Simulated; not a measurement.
# Al6Ni5Pd: a closer look at a trial structure

This session takes a relaxed cell of Al6Ni5Pd and sets out to get its elastic tensor and see how the gap depends on the level of theory.

Computed with an electronic-structure code (DFT PBE, scalar-relativistic, plane waves, PAW, unless a step names another level, unless a step's input says otherwise).

1 further run of the same task is left out (set aside as unsound or not needed). Runs told in other sessions of the task aren't counted.

## 1. Starting point

The structure is tetragonal, space group P4/mmm (No. 123). Conventional cell: a = 2.915 Å, b = 2.915 Å, c = 17.693 Å, α = 90.00°, β = 90.00°, γ = 90.00°. Around Al (site symmetry 4mm) lie 8 Ni at 2.51 Å and 6 Al at 2.87 to 2.91 Å. Around Al (site symmetry 4mm) lie 8 Ni at 2.51 Å and 6 Al at 2.86 to 2.91 Å. Al (site symmetry 4mm) has 4 Ni at 2.51 Å and 4 Pd at 2.66 Å and 5 Al at 2.87 to 2.91 Å in its first shell of neighbours. Ni (site symmetry 4mm) is surrounded by 8 Al at 2.51 Å and 6 Ni at 2.86 to 2.91 Å. Ni (site symmetry 4/mmm) is surrounded by 8 Al at 2.51 Å and 6 Ni at 2.86 to 2.91 Å. Ni (site symmetry 4mm) has 8 Al at 2.51 Å and 5 Ni at 2.87 to 2.91 Å in its first shell of neighbours. Around Pd (site symmetry 4/mmm) lie 8 Al at 2.66 Å and 4 Pd at 2.91 Å.

As a file:

```xyz
12
Lattice="2.9147 0.0000 0.0000 0.0000 2.9147 0.0000 0.0000 0.0000 17.6926" Properties=species:S:1:pos:R:3 pbc="T T T"
Al    0.0000    0.0000   13.3922
Al    0.0000    0.0000   16.2613
Al    0.0000    0.0000    1.4312
Al    0.0000    0.0000    4.3004
Al    0.0000    0.0000    7.1680
Al    0.0000    0.0000   10.5246
Ni    1.4574    1.4574   14.8317
Ni    1.4574    1.4574    0.0000
Ni    1.4574    1.4574    2.8609
Ni    1.4574    1.4574    5.7341
Ni    1.4574    1.4574   11.9585
Pd    1.4574    1.4574    8.8463
```

The cell was relaxed beforehand at this level, from a generated guess; it is a trial structure. At a tolerance of 0.05 Å it has space group P4/mmm (No. 123); it has 12.53 Å³/atom, an uncorrected energy of -0.68 eV/atom over the elements and, on its mesh, gap none (metal).

## 2. Elastic constants, atoms relaxed

File input.yaml:

```yaml
crystal:
  lattice:
    - [2.9131785946, 0.0, 0.0]
    - [0.0, 2.9131785946, 0.0]
    - [0.0, 0.0, 17.7270053515]
  atoms:
    - { symbol: Al, position: [0.0, 0.0, 0.7569956174] }
    - { symbol: Al, position: [0.0, 0.0, 0.9191168089] }
    - { symbol: Al, position: [0.0, 0.0, 0.0808831911] }
    - { symbol: Al, position: [0.0, 0.0, 0.2430043826] }
    - { symbol: Al, position: [0.0, 0.0, 0.404955604] }
    - { symbol: Al, position: [0.0, 0.0, 0.595044396] }
    - { symbol: Ni, position: [0.5, 0.5, 0.8383358359] }
    - { symbol: Ni, position: [0.5, 0.5, 0.0] }
    - { symbol: Ni, position: [0.5, 0.5, 0.1616641641] }
    - { symbol: Ni, position: [0.5, 0.5, 0.3239917616] }
    - { symbol: Ni, position: [0.5, 0.5, 0.6760082384] }
    - { symbol: Pd, position: [0.5, 0.5, 0.5] }
basis:
  ecutwfc: 420
kpoints:
  mp_grid: { grid: [12, 12, 2] }
hamiltonian:
  xc: pbe
scf:
  occupations: { method: fermi_dirac, width: 0.15 }
output:
  forces: true
  stress: true
  eigenvalues: true
elastic:
  mode: relaxed_ion
  amplitude: 0.005
  stencil: two_point
```

Run with:

```
> dft run input.yaml --threads 4 --pin off --max-ram 8192MiB --backend cpu --events-out ev --progress --plain --runs-dir out
```

The log of the run:

```text
Warning: RAYON_NUM_THREADS=4 ignored (pool sized by the plan → 4); use --threads N
band count auto-derived: 81 (N_el = 126.0; filled up to band 63; 76 by the electrons, moments and atoms)
Engine: dft, x86_64-unknown-linux-gnu
Pseudopotentials: kind: paw
Pseudopotential: Al, paw, valence charge 3, recommended cutoff 420 eV (normal), Al.paw
Pseudopotential: Ni, paw, valence charge 18, recommended cutoff 420 eV (normal), Ni.paw
Pseudopotential: Pd, paw, valence charge 18, recommended cutoff 420 eV (normal), Pd.paw
Functional definition: PBE
  parameter kappa = 0.804
  parameter beta = 0.06672455060314922
  exchange = pbe_x(kappa = kappa, mu = beta*pi^2/3)
  correlation = pbe_c(beta = beta)
Crystal: 12 atoms, lattice volume = 150.442 Å³
Basis set: ecut = 420 eV, 2895 PW (Γ), exchange–correlation on 40×40×240 points (8 copies of the dense FFT grid, shifted against one another)
Bands: 81, of which v1, the nominal top of the filled ones, is band 63 counted from 1 (62 counted from 0)
Symmetry: 16 space group operations
Space group: P4/mmm (ITA 123), of the structure as read, at distance tolerance 5.3e-5 Å
k-points: 56 of 288
Non-local potential: Al, projectors of the file, l = 0: 2, l = 1: 2, l = 2: 1
Non-local potential: Ni, projectors of the file, l = 0: 3, l = 1: 2, l = 2: 3, l = 3: 1
Non-local potential: Pd, projectors of the file, l = 0: 2, l = 1: 2, l = 2: 2, l = 3: 1
PAW form: soft (Blöchl's): semilocal exchange-correlation on the pseudo side does not see the compensation charge
PAW one-centre angular grid: Al, 110 points (default); XC on 64 Gauss nodes
PAW one-centre angular grid: Ni, 590 points (default); XC on 64 Gauss nodes
PAW one-centre angular grid: Pd, 590 points (default); XC on 64 Gauss nodes
Initial density: superposition of atomic densities (neutral atoms: chi_scale 0, normalization atom), corrected by the library's trained network
Initial wavefunctions: pseudopotential atomic-orbital guess
Functional: x = pbe(κ = 0.804, μ = 0.2195149727645171), c = pbe(β = 0.06672455060314922)
SCF iter   1: F=—  HF=-39404.859036 eV  |F-HF|=—  |Δ(HF+E_count)|=         —  Δρ=2.70e-3  dr2=1.38e-1  ethr=1.77e-3  ⟨swp⟩=6.1  Hψ=17911  notcnv=0  defer=104
preconditioner: auto → Kerker (q_TF=auto, 2.649 Å⁻¹)  [metal: Δε(μ)=0.011 eV  Ē_g=7.768 eV  σ=0.150 eV  W_gap=0.02  n_scr=50 (ndim 8)  ℏωp=26.7 eV  f_vac=0.000  D(μ)=5.17/eV (n_scr^D=42)]
SCF iter   2: F=—  HF=-39404.856961 eV  |F-HF|=—  |Δ(HF+E_count)|=   2.08e-3  Δρ=1.60e-3  dr2=7.33e-2  ethr=1.10e-4  ⟨swp⟩=1.1  Hψ=5269  notcnv=0  defer=104
SCF iter   3: F=—  HF=-39404.855143 eV  |F-HF|=—  |Δ(HF+E_count)|=   1.82e-3  Δρ=1.51e-3  dr2=1.32e-2  ethr=5.82e-5  ⟨swp⟩=1.0  Hψ=4330  notcnv=0  defer=104
SCF iter   4: F=—  HF=-39404.854709 eV  |F-HF|=—  |Δ(HF+E_count)|=   4.34e-4  Δρ=6.44e-4  dr2=1.68e-3  ethr=1.05e-5  ⟨swp⟩=1.0  Hψ=4331  notcnv=0  defer=104
SCF iter   5: F=—  HF=-39404.854637 eV  |F-HF|=—  |Δ(HF+E_count)|=   7.20e-5  Δρ=1.33e-4  dr2=2.15e-4  ethr=1.33e-6  ⟨swp⟩=1.2  Hψ=4364  notcnv=0  defer=104
SCF iter   6: F=—  HF=-39404.854631 eV  |F-HF|=—  |Δ(HF+E_count)|=   6.09e-6  Δρ=3.45e-5  dr2=2.69e-6  ethr=1.71e-7  ⟨swp⟩=1.4  Hψ=4392  notcnv=0  defer=104
SCF iter   7: F=—  HF=-39404.854744 eV  |F-HF|=—  |Δ(HF+E_count)|=   1.13e-4  Δρ=1.64e-5  dr2=3.62e-7  ethr=2.13e-9  ⟨swp⟩=2.0  Hψ=7733  notcnv=0  defer=104
SCF iter   8: F=—  HF=-39404.854744 eV  |F-HF|=—  |Δ(HF+E_count)|=   5.37e-8  Δρ=8.70e-6  dr2=1.75e-7  ethr=2.87e-10  ⟨swp⟩=2.0  Hψ=5999  notcnv=0  defer=104
SCF iter   9: F=—  HF=-39404.854744 eV  |F-HF|=—  |Δ(HF+E_count)|=   9.22e-9  Δρ=2.65e-6  dr2=1.00e-8  ethr=1.39e-10  ⟨swp⟩=1.0  Hψ=4330  notcnv=0  defer=104
SCF iter  10: F=—  HF=-39404.854744 eV  |F-HF|=—  |Δ(HF+E_count)|=   2.07e-9  Δρ=7.11e-7  dr2=1.87e-9  ethr=7.95e-12  ⟨swp⟩=2.0  Hψ=6186  notcnv=0  defer=104
SCF iter  11: F=—  HF=-39404.854744 eV  |F-HF|=—  |Δ(HF+E_count)|=  1.96e-10  Δρ=1.97e-7  dr2=1.28e-10  ethr=1.48e-12  ⟨swp⟩=1.0  Hψ=4332  notcnv=0  defer=104
SCF iter  12: F=—  HF=-39404.854744 eV  |F-HF|=—  |Δ(HF+E_count)|=  7.28e-12  Δρ=1.31e-7  dr2=5.65e-11  ethr=1.01e-13 (applied; sched 1.00e-12)  ⟨swp⟩=2.2  Hψ=6755  notcnv=0  defer=142
SCF iter  13: F=—  HF=-39404.854744 eV  |F-HF|=—  |Δ(HF+E_count)|=    0.00e0  Δρ=5.51e-8  dr2=6.38e-12  ethr=4.48e-14 (applied; sched 1.00e-12)  ⟨swp⟩=1.0  Hψ=4332  notcnv=0  defer=146
SCF iter  14: F=—  HF=-39404.854744 eV  |F-HF|=—  |Δ(HF+E_count)|=    0.00e0  Δρ=1.75e-8  dr2=4.40e-13  ethr=5.06e-15 (applied; sched 1.00e-12)  ⟨swp⟩=1.6  Hψ=4835  notcnv=0  defer=199
SCF iter  15: F=-39404.854744 eV  HF=-39404.854744 eV  |F-HF|=1.46e-11  |Δ(HF+E_count)|=    0.00e0  Δρ=5.54e-9  dr2=6.97e-14  ethr=1.00e-12  ⟨swp⟩=9.6  Hψ=18911  notcnv=0
SCF 1 converged in 15 iterations: F = -39404.854744 eV  dr2 = 6.97e-14
relax step   1: F+E_penalty+E_count = -39404.85474440 eV  Δ(F+E_penalty+E_count) = +0.000e0 eV  max|allowed force component| = 6.007e-4 eV/Å  Δτ_max = 0.0000 Å  (15 SCF iters, accepted)
[... from here on, the SCF cycles and remarks between the steps are left out, and one step in 2 is shown ...]
relax step   2: F+E_penalty+E_count = -39404.85474445 eV  Δ(F+E_penalty+E_count) = -5.595e-8 eV  max|allowed force component| = 4.041e-4 eV/Å  Δτ_max = 0.0000 Å  (13 SCF iters, accepted)
relax step   1: F+E_penalty+E_count = -39404.85236896 eV  Δ(F+E_penalty+E_count) = +0.000e0 eV  max|allowed force component| = 5.196e-3 eV/Å  Δτ_max = 0.0000 Å  (16 SCF iters, accepted)
relax step   3: F+E_penalty+E_count = -39404.85237401 eV  Δ(F+E_penalty+E_count) = -6.337e-8 eV  max|allowed force component| = 9.222e-5 eV/Å  Δτ_max = 0.0001 Å  (11 SCF iters, accepted)
relax step   1: F+E_penalty+E_count = -39404.85238655 eV  Δ(F+E_penalty+E_count) = +0.000e0 eV  max|allowed force component| = 5.095e-3 eV/Å  Δτ_max = 0.0000 Å  (16 SCF iters, accepted)
relax step   3: F+E_penalty+E_count = -39404.85239170 eV  Δ(F+E_penalty+E_count) = -3.442e-9 eV  max|allowed force component| = 9.756e-6 eV/Å  Δτ_max = 0.0000 Å  (10 SCF iters, accepted)
relax step   2: F+E_penalty+E_count = -39404.85242055 eV  Δ(F+E_penalty+E_count) = -1.606e-5 eV  max|allowed force component| = 5.015e-4 eV/Å  Δτ_max = 0.0016 Å  (12 SCF iters, accepted)
relax step   4: F+E_penalty+E_count = -39404.85242060 eV  Δ(F+E_penalty+E_count) = -3.492e-9 eV  max|allowed force component| = 2.547e-6 eV/Å  Δτ_max = 0.0000 Å  (10 SCF iters, accepted)
relax step   2: F+E_penalty+E_count = -39404.85246707 eV  Δ(F+E_penalty+E_count) = -1.432e-5 eV  max|allowed force component| = 3.000e-4 eV/Å  Δτ_max = 0.0014 Å  (12 SCF iters, accepted)
relax step   1: F+E_penalty+E_count = -39404.85347508 eV  Δ(F+E_penalty+E_count) = +0.000e0 eV  max|allowed force component| = 4.051e-3 eV/Å  Δτ_max = 0.0000 Å  (12 SCF iters, accepted)
relax step   3: F+E_penalty+E_count = -39404.85348389 eV  Δ(F+E_penalty+E_count) = -6.945e-7 eV  max|allowed force component| = 5.739e-5 eV/Å  Δτ_max = 0.0005 Å  (10 SCF iters, accepted)
relax step   1: F+E_penalty+E_count = -39404.85347508 eV  Δ(F+E_penalty+E_count) = +0.000e0 eV  max|allowed force component| = 4.051e-3 eV/Å  Δτ_max = 0.0000 Å  (12 SCF iters, accepted)
relax step   3: F+E_penalty+E_count = -39404.85348389 eV  Δ(F+E_penalty+E_count) = -1.478e-8 eV  max|allowed force component| = 1.428e-4 eV/Å  Δτ_max = 0.0001 Å  (10 SCF iters, accepted)
relax step   1: F+E_penalty+E_count = -39404.85349439 eV  Δ(F+E_penalty+E_count) = +0.000e0 eV  max|allowed force component| = 2.756e-5 eV/Å  Δτ_max = 0.0000 Å  (13 SCF iters, accepted)
relax step   1: F+E_penalty+E_count = -39404.85349439 eV  Δ(F+E_penalty+E_count) = +0.000e0 eV  max|allowed force component| = 2.756e-5 eV/Å  Δτ_max = 0.0000 Å  (13 SCF iters, accepted)
[... 19 lines left out ...]
SCF 36 converged in 14 iterations: F = -39404.853494 eV  dr2 = 1.69e-15
SCF converged after 15 iterations
Free energy (F): -39404.854744 eV
Harris-Foulkes:  -39404.854744 eV  (|F-HF|=1.46e-11)
Internal energy: -39404.473274 eV  (E = F + TS)
E sigma→0 (E₀):  -39404.664009 eV
Entropy (-TS):   -0.381470 eV (-31.789 meV/atom)
Fermi energy:    14.055004 eV
--- Per-component energies (eV) ---
  E_band       = -1906.814094
  E_kinetic    = 2091.378434
  E_local      = -25086.622768  (includes V_loc(G=0)·N_el)
  E_nonlocal   = 3464.512311
  E_hartree    = 10788.381782
  E_xc         = -840.152363
  E_vxc        = -944.283598  (∫ρ·V_xc dr)
  E_paw        = -14719.364746  (= ΣΔE_a)
  E_vpaw       = -3008.564561  (= ΣTr[D̂ρ^β])
  E_aug_tail   = 0.002527  (compensation charges beyond the density's cutoff)
  E_ewald      = -15102.608449
  E_smearing   = -0.381470  (= −TS)
  E_closure    = 0.000000  (closes the sum)
  Σ components = -39404.854744   (vs F -39404.854744, Δ=0.00e0)
--- Forces (eV/Å), atoms counted from 1 ---
  atom   1  Al     0.00000000     0.00000000     0.00000132
  atom   2  Al     0.00000000     0.00000000    -0.00000348
  atom   3  Al     0.00000000     0.00000000     0.00000348
  atom   4  Al     0.00000000     0.00000000    -0.00000132
  atom   5  Al    -0.00000000    -0.00000000    -0.00000010
  atom   6  Al    -0.00000000     0.00000000     0.00000010
  atom   7  Ni    -0.00000000    -0.00000000    -0.00002380
  atom   8  Ni     0.00000000    -0.00000000     0.00000000
  atom   9  Ni    -0.00000000    -0.00000000     0.00002380
  atom  10  Ni    -0.00000000    -0.00000000     0.00000726
  atom  11  Ni    -0.00000000    -0.00000000    -0.00000726
  atom  12  Pd    -0.00000000    -0.00000000     0.00000000
  max |Σ_I F_I| component: 8.47e-22 eV/Å
--- Stress (GPa, compression-positive) ---
       -0.004029      -0.000000      -0.000000
       -0.000000      -0.004029       0.000000
       -0.000000       0.000000      -0.001962
  P = ⅓ Tr σ = -0.0033 GPa (-0.033 kbar)
--- Band table (eV; the first three rows and the last of 56) ---
[... 4 lines left out ...]
--- Elastic constants: 4 strain directions × 2 members + reference (group order 16) ---
  dense FFT box of the reference and of every strained cell: 20×20×120
  strains applied: 11, 33, 23, 12; error gains: componentwise 1.00 (the most a stress slope's error grows in a printed constant), spectral 1.41 (1 for all six strains in a standard setting)
  reference relaxed by the batch: 3 steps; max|allowed force component| 6.01e-4 eV/Å at the deck's positions, 2.38e-5 at the last accepted step, 2.38e-5 by the solve of record
  largest displacement 6.3e-5 Å; the constants are those of the deck's cell at these positions:
  atoms:
    - { symbol: Al, position: [1.1887759186948712e-36, 3.1103833813637576e-39, 0.7569991910444349] }
    - { symbol: Al, position: [-1.078737700137557e-35, 1.6224432232519056e-38, 0.9191182214802428] }
    - { symbol: Al, position: [-1.0779306817467166e-35, 1.1180567289767018e-38, 0.08088177851975731] }
    - { symbol: Al, position: [1.1887759186948712e-36, 3.1103833813637576e-39, 0.24300080895556517] }
    - { symbol: Al, position: [6.72492207985951e-36, -1.9082622366745215e-38, 0.4049529154714068] }
    - { symbol: Al, position: [6.737027355722114e-36, -1.3029984435442767e-38, 0.5950470845285935] }
    - { symbol: Ni, position: [0.5, 0.5, 0.8383329213259513] }
    - { symbol: Ni, position: [0.5, 0.5, -1.5927355475612944e-23] }
    - { symbol: Ni, position: [0.5, 0.5, 0.161667078674049] }
    - { symbol: Ni, position: [0.5, 0.5, 0.32399147437756265] }
    - { symbol: Ni, position: [0.5, 0.5, 0.6760085256224376] }
    - { symbol: Pd, position: [0.5, 0.5, 0.5000000000000001] }
  C = ∂σ_k/∂η_j (tension-positive GPa; Voigt order 11 22 33 23 13 12):
       200.643    133.434    138.588     -0.000      0.000     -0.000
       133.434    200.643    138.588     -0.000      0.000     -0.000
       138.578    138.578    195.421     -0.000      0.000     -0.000
         0.000     -0.000      0.000    107.208      0.000     -0.000
        -0.000      0.000      0.000     -0.000    107.208     -0.000
        -0.000      0.000      0.000      0.000      0.000    106.638
  reference stress σ⁰ (GPa):      0.004      0.004      0.002     -0.000      0.000      0.000
  C* (energy form; C + prestress term) asymmetry max|C*_kj − C*_jk| = 1.181e-2 GPa — a small one proves nothing (zero by symmetry where the batch's group is 432, −43m or m−3m); a large one is finite-difference/SCF noise where every solve meets its electron count
  moduli (Voigt/Reuss/Hill, GPa): K = 157.55/157.55/157.55   G = 76.62/53.78/65.20   E = 171.89   ν = 0.318
  mechanically stable: yes (min eigenvalue of sym C = 56.86 GPa)
  strain η (Voigt 11):  stress-route row diagonal C_11 = 200.64 GPa, energy-path curvature d²(F+E_count+ΔE)/dδ²/Ω₀ = 200.59 GPa
         δ    σ_11 (GPa)             F (eV)   n_scf  n_hpsi   n_pw
    -5.000e-3      -1.0187      -39404.8523740      14  156355   2964   relax 4 steps, max|allowed force component| 2.22e-6 eV/Å
     5.000e-3       0.9877      -39404.8523917      14  155573   2988   relax 3 steps, max|allowed force component| 9.76e-6 eV/Å
  strain η (Voigt 33):  stress-route row diagonal C_33 = 195.42 GPa, energy-path curvature d²(F+E_count+ΔE)/dδ²/Ω₀ = 195.41 GPa
         δ    σ_33 (GPa)             F (eV)   n_scf  n_hpsi   n_pw
    -5.000e-3      -0.9917      -39404.8524206      14   88540   2960   relax 4 steps, max|allowed force component| 2.55e-6 eV/Å
     5.000e-3       0.9625      -39404.8524671      14   89393   2984   relax 3 steps, max|allowed force component| 1.97e-5 eV/Å
  strain η (Voigt 23):  stress-route row diagonal C_44 = 107.21 GPa, energy-path curvature d²(F+E_count+ΔE)/dδ²/Ω₀ = 107.22 GPa
         δ    σ_23 (GPa)             F (eV)   n_scf  n_hpsi   n_pw
    -5.000e-3      -0.5360      -39404.8534839      14  155291   2972   relax 4 steps, max|allowed force component| 7.03e-6 eV/Å
     5.000e-3       0.5360      -39404.8534839      14  154601   2972   relax 4 steps, max|allowed force component| 4.18e-6 eV/Å
  strain η (Voigt 12):  stress-route row diagonal C_66 = 106.64 GPa, energy-path curvature d²(F+E_count+ΔE)/dδ²/Ω₀ = 106.63 GPa
         δ    σ_12 (GPa)             F (eV)   n_scf  n_hpsi   n_pw
    -5.000e-3      -0.5332      -39404.8534944      14  136839   2978   relax 1 steps, max|allowed force component| 2.76e-5 eV/Å
     5.000e-3       0.5332      -39404.8534944      14  136793   2978   relax 1 steps, max|allowed force component| 2.76e-5 eV/Å
```

It took 20 min on 4 threads of Intel Xeon at 2.50GHz (Skylake/Cascade Lake), shared host; peak memory 1.4 GiB.

Derived from the tensor and the density, 6.201 g/cm³, with v_l = √((B+4G/3)/ρ), v_t = √(G/ρ), v_m = [(2/v_t³+1/v_l³)/3]^(−1/3) and Θ = (ħ/k_B)·v_m·(6π²n/V)^(1/3):

| quantity | value |
| --- | --- |
| bulk modulus B | 157.5 GPa |
| shear modulus G | 65.2 GPa |
| B/G | 2.42 |
| universal anisotropy index | 2.12 |
| sound speeds v_l, v_t | 6279, 3243 m/s |
| Debye temperature Θ | 465 K |

Young's modulus by Cartesian direction:

```
direction  E (GPa)
(1, 0, 0)       90
(0, 1, 0)       90
(0, 0, 1)       80
(1, 1, 0)      167
(1, 0, 1)      178
(0, 1, 1)      178
(1, 1, 1)      262
```

[end of part 1 of 3]
